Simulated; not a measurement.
# LiMg: energies, forces and stress near the listed structure

A set of self-consistent runs on LiMg under moves of single atoms, random distortions, further strains and shifts, distortions that keep the symmetry, other functionals, to map its energy surface near the listed cell.

Program: an electronic-structure code. Level of theory: DFT PBE, scalar-relativistic, plane waves, PAW. These are calculated values, not measurements.

## 1. The structure to begin with

It takes space group Pm-3m (No. 221, cubic). The conventional cell has a = 3.415 Å, b = 3.415 Å, c = 3.415 Å, α = 90.00°, β = 90.00°, γ = 90.00°. Around Li (site symmetry m-3m) lie 8 Mg at 2.96 Å. Around Mg (site symmetry m-3m) lie 8 Li at 2.96 Å.

Coordinates:

```
CELL_PARAMETERS angstrom
3.41533 0.00000 0.00000
0.00000 3.41533 0.00000
0.00000 0.00000 3.41533
ATOMIC_POSITIONS crystal
Li 0.00000 0.00000 0.00000
Mg 0.50000 0.50000 0.50000
```

The structure comes from the Materials Project (structure only).

## 2. A distortion that keeps the symmetry

Against the listed cell: strain xx, yy, zz, yz, xz, xy = -3.1, -3.1, -3.1, +0.0, +0.0, +0.0 %.

input.yaml

```yaml
crystal:
  lattice:
    - [3.3096558136, 0.0, 0.0]
    - [0.0, 3.3096558136, 0.0]
    - [0.0, 0.0, 3.3096558136]
  atoms:
    - { symbol: Li, position: [0.0, 0.0, 0.0] }
    - { symbol: Mg, position: [0.5, 0.5, 0.5] }
basis:
  ecutwfc: 420
kpoints:
  mp_grid: { grid: [12, 12, 12] }
hamiltonian:
  xc: pbe
scf:
  occupations: { method: gaussian, width: 0.1 }
output:
  forces: true
  stress: true
  eigenvalues: true
```

What it wrote, shortened:

```text
Warning: RAYON_NUM_THREADS=1 ignored (pool sized by the plan → 1); use --threads N
[...]
Pseudopotentials: kind: paw
Pseudopotential: Li, paw, valence charge 3, recommended cutoff 420 eV (normal), Li.paw
Pseudopotential: Mg, paw, valence charge 10, recommended cutoff 420 eV (normal), Mg.paw
Functional definition: PBE
[...]
Crystal: 2 atoms, lattice volume = 36.253 Å³
Basis set: ecut = 420 eV, 739 PW (Γ), exchange–correlation on 48×48×48 points (8 copies of the dense FFT grid, shifted against one another)
Bands: 11, of which v1, the nominal top of the filled ones, is band 7 counted from 1 (6 counted from 0)
Symmetry: 48 space group operations
Space group: Pm-3m (ITA 221), of the structure as read, at distance tolerance 3.3e-5 Å
k-points: 84 of 1728
[...]
SCF iter   1: F=—  HF=-2128.575514 eV  |F-HF|=—  |Δ(HF+E_count)|=         —  Δρ=6.03e-4  dr2=1.58e-4  ethr=1.77e-3  ⟨swp⟩=5.0  Hψ=5484  notcnv=0
[...]
SCF iter   6: F=-2128.575271 eV  HF=-2128.575271 eV  |F-HF|=3.41e-11  |Δ(HF+E_count)|=  7.28e-10  Δρ=3.62e-7  dr2=1.42e-11  ethr=3.92e-12  ⟨swp⟩=2.3  Hψ=3061  notcnv=0
[...]
SCF converged after 6 iterations
Free energy (F): -2128.575271 eV
[...]
E sigma→0 (E₀):  -2128.573618 eV
Entropy (-TS):   -0.003305 eV (-1.652 meV/atom)
Fermi energy:    4.394970 eV
[...]
--- Forces (eV/Å), atoms counted from 1 ---
  atom   1  Li    -0.00000000     0.00000000     0.00000000
  atom   2  Mg    -0.00000000     0.00000000     0.00000000
[...]
--- Stress (GPa, compression-positive) ---
        3.446121      -0.000000       0.000000
        0.000000       3.446121      -0.000000
       -0.000000      -0.000000       3.446121
  P = ⅓ Tr σ = 3.4461 GPa (34.461 kbar)
--- Band table (eV; the first three rows and the last of 84) ---
  k-point 0: bands = ["-71.2783", "-41.5329", "-38.0263", "-38.0263", "-38.0263", "-1.4604", "9.8658", "9.8658", "9.8658", "10.5294", "10.5294"]
[...]
```

It took 1.7 s on 1 thread of an Arm CPU, shared host; peak memory 0.29 GiB.

## 3. A change within a subgroup

What differs from the listed cell: strain xx, yy, zz, yz, xz, xy = +2.6, +2.6, +2.6, -6.0, -6.0, +6.0 %.

input.yaml: that of step 2 with these lines changed.

```diff
@@ -2,5 +2,5 @@
   lattice:
-    - [3.3096558136, 0.0, 0.0]
-    - [0.0, 3.3096558136, 0.0]
-    - [0.0, 0.0, 3.3096558136]
+    - [3.5056272194, 0.20491956, -0.20491956]
+    - [0.20491956, 3.5056272194, -0.20491956]
+    - [-0.20491956, -0.20491956, 3.5056272194]
   atoms:
@@ -20 +20,2 @@
   eigenvalues: true
+  populations: true
```

What it wrote, shortened:

```text
Warning: RAYON_NUM_THREADS=1 ignored (pool sized by the plan → 1); use --threads N
[...]
[... 4 set-up lines as earlier in the session ...]
[...]
Crystal: 2 atoms, lattice volume = 42.658 Å³
Basis set: ecut = 420 eV, 829 PW (Γ), exchange–correlation on 48×48×48 points (8 copies of the dense FFT grid, shifted against one another)
Bands: 11, of which v1, the nominal top of the filled ones, is band 7 counted from 1 (6 counted from 0)
Symmetry: 12 space group operations
Space group: R-3m (ITA 166), of the structure as read, at distance tolerance 3.5e-5 Å
k-points: 189 of 1728
[...]
SCF iter   1: F=—  HF=-2128.505765 eV  |F-HF|=—  |Δ(HF+E_count)|=         —  Δρ=6.32e-4  dr2=2.08e-4  ethr=1.77e-3  ⟨swp⟩=5.0  Hψ=12352  notcnv=0
[...]
SCF iter   6: F=-2128.505589 eV  HF=-2128.505589 eV  |F-HF|=1.33e-9  |Δ(HF+E_count)|=   2.45e-8  Δρ=2.16e-6  dr2=5.75e-10  ethr=1.71e-10  ⟨swp⟩=3.7  Hψ=7207  notcnv=0
[...]
SCF converged after 6 iterations
Free energy (F): -2128.505589 eV
[...]
E sigma→0 (E₀):  -2128.503732 eV
Entropy (-TS):   -0.003715 eV (-1.858 meV/atom)
Fermi energy:    3.426868 eV
[...]
--- Forces (eV/Å), atoms counted from 1 ---
  atom   1  Li     0.00000000     0.00000000     0.00000000
  atom   2  Mg     0.00000000    -0.00000000     0.00000000
[...]
--- Stress (GPa, compression-positive) ---
       -0.884676      -1.882794       1.882794
       -1.882794      -0.884676       1.882794
        1.882794       1.882794      -0.884676
  P = ⅓ Tr σ = -0.8847 GPa (-8.847 kbar)
--- Band table (eV; the first three rows and the last of 189) ---
  k-point 0: bands = ["-72.5862", "-42.8815", "-39.3450", "-39.3450", "-39.3234", "-2.0082", "8.0763", "8.0763", "9.0214", "9.2937", "9.2937"]
[...]
--- Löwdin populations: 2 sites ---
  site symbol       q [e]
     0     Li      3.1126
     1     Mg      9.2971
  spilling = 0.045406 (of n_electrons = 13.000000)
```

Wall time 4.7 s (1 thread of an Arm CPU, shared host); peak memory 0.33 GiB.

Per atom:

| atom | Löwdin electrons |
| --- | --- |
| Li1 | 3.11 |
| Mg2 | 9.30 |

The Löwdin counts miss 0.59 of the 13 electrons, which the atomic orbitals do not span, so they are no charges.

## 4. One atom moved

What differs from the listed cell: atom 1 (Li) moved by 0.09 Å.

input.yaml

```yaml
crystal:
  lattice:
    - [3.415326, 0.0, 0.0]
    - [0.0, 3.415326, 0.0]
    - [0.0, 0.0, 3.415326]
  atoms:
    - { symbol: Li, position: [0.0, 0.0, 0.0263518036] }
    - { symbol: Mg, position: [0.5, 0.5, 0.5] }
basis:
  ecutwfc: 420
kpoints:
  mp_grid: { grid: [10, 10, 10] }
hamiltonian:
  xc: pbe
scf:
  occupations: { method: gaussian, width: 0.1 }
output:
  forces: true
  stress: true
  eigenvalues: true
  populations: true
```

What it wrote, shortened:

```text
Warning: RAYON_NUM_THREADS=1 ignored (pool sized by the plan → 1); use --threads N
[...]
[... 4 set-up lines as earlier in the session ...]
[...]
Crystal: 2 atoms, lattice volume = 39.838 Å³
Basis set: ecut = 420 eV, 751 PW (Γ), exchange–correlation on 48×48×48 points (8 copies of the dense FFT grid, shifted against one another)
Bands: 11, of which v1, the nominal top of the filled ones, is band 7 counted from 1 (6 counted from 0)
Symmetry: 8 space group operations
Space group: P4mm (ITA 99), of the structure as read, at distance tolerance 3.4e-5 Å
k-points: 126 of 1000 (time reversal used)
[...]
SCF iter   1: F=—  HF=-2128.615984 eV  |F-HF|=—  |Δ(HF+E_count)|=         —  Δρ=5.28e-4  dr2=1.15e-4  ethr=1.77e-3  ⟨swp⟩=5.1  Hψ=8205  notcnv=0
[...]
SCF iter   6: F=-2128.615786 eV  HF=-2128.615786 eV  |F-HF|=1.59e-11  |Δ(HF+E_count)|=  5.78e-11  Δρ=2.37e-7  dr2=7.71e-12  ethr=1.20e-12  ⟨swp⟩=1.7  Hψ=4172  notcnv=0
[...]
SCF converged after 6 iterations
Free energy (F): -2128.615786 eV
[...]
E sigma→0 (E₀):  -2128.614763 eV
Entropy (-TS):   -0.002044 eV (-1.022 meV/atom)
Fermi energy:    3.824232 eV
[...]
--- Forces (eV/Å), atoms counted from 1 ---
  atom   1  Li     0.00000000     0.00000000    -0.18480821
  atom   2  Mg    -0.00000000     0.00000000     0.18480969
[...]
--- Stress (GPa, compression-positive) ---
        0.418520       0.000000       0.000000
        0.000000       0.418520       0.000000
        0.000000       0.000000       0.320850
  P = ⅓ Tr σ = 0.3860 GPa (3.860 kbar)
--- Band table (eV; the first three rows and the last of 126) ---
  k-point 0: bands = ["-72.0407", "-42.2926", "-38.7907", "-38.7906", "-38.7906", "-1.7986", "8.9095", "8.9095", "8.9155", "9.7023", "9.7096"]
[...]
--- Löwdin populations: 2 sites ---
  site symbol       q [e]
     0     Li      3.1073
     1     Mg      9.2761
  spilling = 0.047432 (of n_electrons = 13.000000)
```

It took 5.3 s on 1 thread of an Arm CPU, shared host; peak memory 0.33 GiB.

By site:

```
atom  Löwdin electrons
 Li1              3.11
 Mg2              9.28
```

The Löwdin counts miss 0.62 of the 13 electrons, which the atomic orbitals do not span, so they are no charges.

Sizes of the forces (eV/Å): Li1 0.18, Mg2 0.18.

## 5. Functional and cell changed: r2SCAN

The change: strain xx, yy, zz, yz, xz, xy = +3.5, +3.5, +3.5, +0.0, +0.0, +0.0 %.

input.yaml

```yaml
crystal:
  lattice:
    - [3.5349648698, 0.0, 0.0]
    - [0.0, 3.5349648698, 0.0]
    - [0.0, 0.0, 3.5349648698]
  atoms:
    - { symbol: Li, position: [0.0, 0.0, 0.0] }
    - { symbol: Mg, position: [0.5, 0.5, 0.5] }
basis:
  ecutwfc: 500
kpoints:
  mp_grid: { grid: [12, 12, 12] }
hamiltonian:
  xc: r2scan
scf:
  occupations: { method: gaussian, width: 0.1 }
output:
  forces: true
  stress: true
  eigenvalues: true
```

What it wrote, shortened:

```text
Warning: RAYON_NUM_THREADS=1 ignored (pool sized by the plan → 1); use --threads N
[...]
[... 1 set-up line as earlier in the session ...]
Pseudopotential: Li, paw, valence charge 3, recommended cutoff 500 eV (meta_gga), Li.paw
Pseudopotential: Mg, paw, valence charge 10, recommended cutoff 500 eV (meta_gga), Mg.paw
Functional definition: r2SCAN
[...]
Crystal: 2 atoms, lattice volume = 44.173 Å³
Basis set: ecut = 500 eV, 1141 PW (Γ), exchange–correlation on 108×108×108 points (64 copies of the dense FFT grid, shifted against one another)
Bands: 11, of which v1, the nominal top of the filled ones, is band 7 counted from 1 (6 counted from 0)
[... 1 set-up line as earlier in the session ...]
Space group: Pm-3m (ITA 221), of the structure as read, at distance tolerance 3.5e-5 Å
k-points: 84 of 1728
[...]
SCF iter   1: F=—  HF=-2131.613550 eV  |F-HF|=—  |Δ(HF+E_count)|=         —  Δρ=5.66e-3  dr2=4.85e-3  dr2_τ=6.65e-4  ethr=1.77e-3  ⟨swp⟩=5.1  Hψ=5581  notcnv=0
[...]
SCF iter   6: F=-2131.619525 eV  HF=-2131.619525 eV  |F-HF|=8.19e-12  |Δ(HF+E_count)|=   3.26e-9  Δρ=4.76e-7  dr2=1.32e-10  dr2_τ=1.18e-11  ethr=3.19e-11  ⟨swp⟩=3.3  Hψ=3437  notcnv=0
[...]
SCF converged after 6 iterations
Free energy (F): -2131.619525 eV
[...]
E sigma→0 (E₀):  -2131.617894 eV
Entropy (-TS):   -0.003261 eV (-1.631 meV/atom)
Fermi energy:    3.197929 eV
[...]
--- Forces (eV/Å), atoms counted from 1 ---
  atom   1  Li    -0.00000000     0.00000000    -0.00000000
  atom   2  Mg     0.00000000    -0.00000000     0.00000000
[...]
--- Stress (GPa, compression-positive) ---
       -2.017028       0.000000       0.000000
        0.000000      -2.017028      -0.000000
       -0.000000       0.000000      -2.017028
  P = ⅓ Tr σ = -2.0170 GPa (-20.170 kbar)
--- Band table (eV; the first three rows and the last of 84) ---
  k-point 0: bands = ["-75.8421", "-44.5631", "-40.9349", "-40.9349", "-40.9349", "-2.5014", "8.3945", "8.3945", "8.3945", "9.1687", "9.1687"]
[...]
```

Wall time 5.5 s (1 thread of an Arm CPU, shared host); peak memory 0.4 GiB.

[end of part 1 of 2]
